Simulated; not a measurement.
**Molecular dynamics of LiCd$_{4}$Ga$_{4}$Rh$_{8}$**

Input file:

```yaml
crystal:
  lattice:
    - [6.209907, 0.0, 0.0]
    - [0.0, 6.209907, 0.0]
    - [0.0, 0.0, 6.209907]
  atoms:
    - { symbol: Cd, position: [0.49604638, 0.50577175, 0.49940398] }
    - { symbol: Ga, position: [-0.00402784, 0.01096602, -0.00059253] }
    - { symbol: Rh, position: [0.22585781, 0.28128782, 0.22383869] }
    - { symbol: Rh, position: [0.76222614, 0.74568464, 0.76519462] }
    - { symbol: Cd, position: [0.00197735, 0.01168129, 0.49942281] }
    - { symbol: Ga, position: [0.49645364, 0.51136081, -0.00060256] }
    - { symbol: Rh, position: [0.76195051, 0.74590113, 0.23377717] }
    - { symbol: Rh, position: [0.22556702, 0.28165393, 0.77489318] }
    - { symbol: Cd, position: [-0.00851361, 0.51468761, -0.00030725] }
    - { symbol: Ga, position: [0.57914223, -0.07315532, 0.49968061] }
    - { symbol: Rh, position: [0.73943176, 0.25284163, 0.74594529] }
    - { symbol: Rh, position: [0.25386597, 0.76709119, 0.25271148] }
    - { symbol: Cd, position: [0.49431868, 0.01238038, -0.00069013] }
    - { symbol: Ga, position: [-0.00137025, 0.50813859, 0.49936102] }
    - { symbol: Rh, position: [0.25385055, 0.76704361, 0.7460596] }
    - { symbol: Rh, position: [0.73939359, 0.25280798, 0.25283854] }
    - { symbol: Li, position: [0.35955516, 0.14969473, 0.49949998] }
basis:
  ecutwfc: 420.0
kpoints:
  mp_grid: { grid: [3, 3, 3] }
hamiltonian:
  xc: pbesol
scf:
  occupations: { method: fermi_dirac, width: 0.05 }
  lower_state_search: "off"
md:
  timestep: 1.5
  n_steps: 290
  ensemble: nve
  temperature: 1200.0
  initial_velocities: maxwell_boltzmann
  seed: 493809
```

Command:

```bash
$ dft run input.yaml --threads 4 --pin off --max-ram 10240MiB --backend cpu --events-out ev --progress --plain --runs-dir out
```

It starts from a relaxed structure.

Output, in part (step lines):

```
md step     0: t =     0.00 fs  T =  1200.0 K  F+E_penalty+E_count = -98625.02258092 eV  E_kin = 2.481792 eV  conserved = -98622.54078894 eV  (10 SCF iters)
md step     1: t =     1.50 fs  T =  1195.1 K  F+E_penalty+E_count = -98625.01248950 eV  E_kin = 2.471752 eV  conserved = -98622.54073777 eV  (9 SCF iters)
md step     2: t =     3.00 fs  T =  1181.6 K  F+E_penalty+E_count = -98624.98423470 eV  E_kin = 2.443653 eV  conserved = -98622.54058141 eV  (9 SCF iters)
md step     3: t =     4.50 fs  T =  1160.4 K  F+E_penalty+E_count = -98624.94032838 eV  E_kin = 2.399979 eV  conserved = -98622.54034912 eV  (9 SCF iters)
md step     4: t =     6.00 fs  T =  1133.6 K  F+E_penalty+E_count = -98624.88448151 eV  E_kin = 2.344402 eV  conserved = -98622.54007991 eV  (9 SCF iters)
md step     5: t =     7.50 fs  T =  1103.0 K  F+E_penalty+E_count = -98624.82098788 eV  E_kin = 2.281171 eV  conserved = -98622.53981687 eV  (5 SCF iters)
md step     6: t =     9.00 fs  T =  1070.7 K  F+E_penalty+E_count = -98624.75405352 eV  E_kin = 2.214455 eV  conserved = -98622.53959871 eV  (4 SCF iters)
md step     7: t =    10.50 fs  T =  1038.5 K  F+E_penalty+E_count = -98624.68717537 eV  E_kin = 2.147721 eV  conserved = -98622.53945470 eV  (4 SCF iters)
[... lines left out ...]
md step   289: t =   433.50 fs  T =   519.9 K  F+E_penalty+E_count = -98623.61502235 eV  E_kin = 1.075169 eV  conserved = -98622.53985370 eV  (3 SCF iters)
md step   290: t =   435.00 fs  T =   521.8 K  F+E_penalty+E_count = -98623.61918175 eV  E_kin = 1.079133 eV  conserved = -98622.54004827 eV  (9 SCF iters)
```

The steps, from the saved trajectory:

```
time (fs)  T (K)  potential energy less start (eV)  conserved less start (meV/atom)
        0   1200                             0.000                             0.00
     13.5    978                             0.461                             0.08
       27    665                             1.109                             0.09
     40.5    448                             1.555                             0.04
       54    340                             1.782                             0.12
     67.5    494                             1.462                             0.07
       81    572                             1.300                             0.02
     94.5    483                             1.485                             0.09
      108    486                             1.477                             0.07
    121.5    534                             1.377                             0.05
      135    563                             1.318                             0.09
    148.5    606                             1.230                             0.05
      162    524                             1.399                             0.08
    175.5    472                             1.506                             0.07
      189    463                             1.525                             0.05
    202.5    495                             1.459                             0.07
      216    576                             1.291                             0.09
    229.5    760                             0.911                             0.04
      243    788                             0.853                             0.08
    256.5    743                             0.947                             0.09
      270    795                             0.838                             0.03
    283.5    736                             0.960                             0.09
      297    625                             1.191                             0.06
    310.5    495                             1.460                             0.03
      324    368                             1.723                             0.11
    337.5    492                             1.465                             0.08
      351    668                             1.101                             0.02
    364.5    615                             1.211                             0.08
      378    617                             1.207                             0.07
    391.5    682                             1.073                             0.05
      405    663                             1.111                             0.07
    418.5    563                             1.319                             0.08
      432    517                             1.414                             0.07
```

All steps were run. The conserved energy stayed within 0.14 meV per atom of its start (net change 0.044 meV per atom), so the integration is sound. Over the second half the temperature averaged 0.53 of the 1200 K drawn at the start: a run that starts near a minimum puts about half its kinetic energy into the potential. A run of 0.43 ps of so small a system gives no equilibrium averages. Limits of this set-up: coarse k mesh, a small cell, in which the defect meets its images, a typed lattice constant that wasn't relaxed here.

Mean squared displacements from the first frame to the last, about the centre of mass: Cd 0.04 Å², Ga 0.11 Å², Rh 0.06 Å², Li 1.90 Å².

Last frame:

```xyz
17
Lattice="6.2099 0.0000 0.0000 0.0000 6.2099 0.0000 0.0000 0.0000 6.2099" Properties=species:S:1:pos:R:3
Cd 3.108 3.236 2.971
Ga -0.112 -0.007 0.126
Rh 1.533 1.505 1.678
Rh 4.767 4.800 4.755
Cd -0.180 0.019 3.049
Ga 3.094 3.254 0.006
Rh 4.718 4.657 1.482
Rh 1.446 1.591 4.652
Cd 0.193 3.043 -0.008
Ga 3.103 -0.341 2.809
Rh 4.875 1.722 4.861
Rh 1.381 4.796 1.454
Cd 2.950 0.144 -0.040
Ga 0.099 3.207 3.295
Rh 1.669 4.654 4.592
Rh 4.498 1.609 1.504
Li 3.321 1.325 3.849
```

The run took 17 min on 4 threads of AMD EPYC 9R45 96-Core Processor (Zen 5) (shared host), peak memory 1.8 GiB.
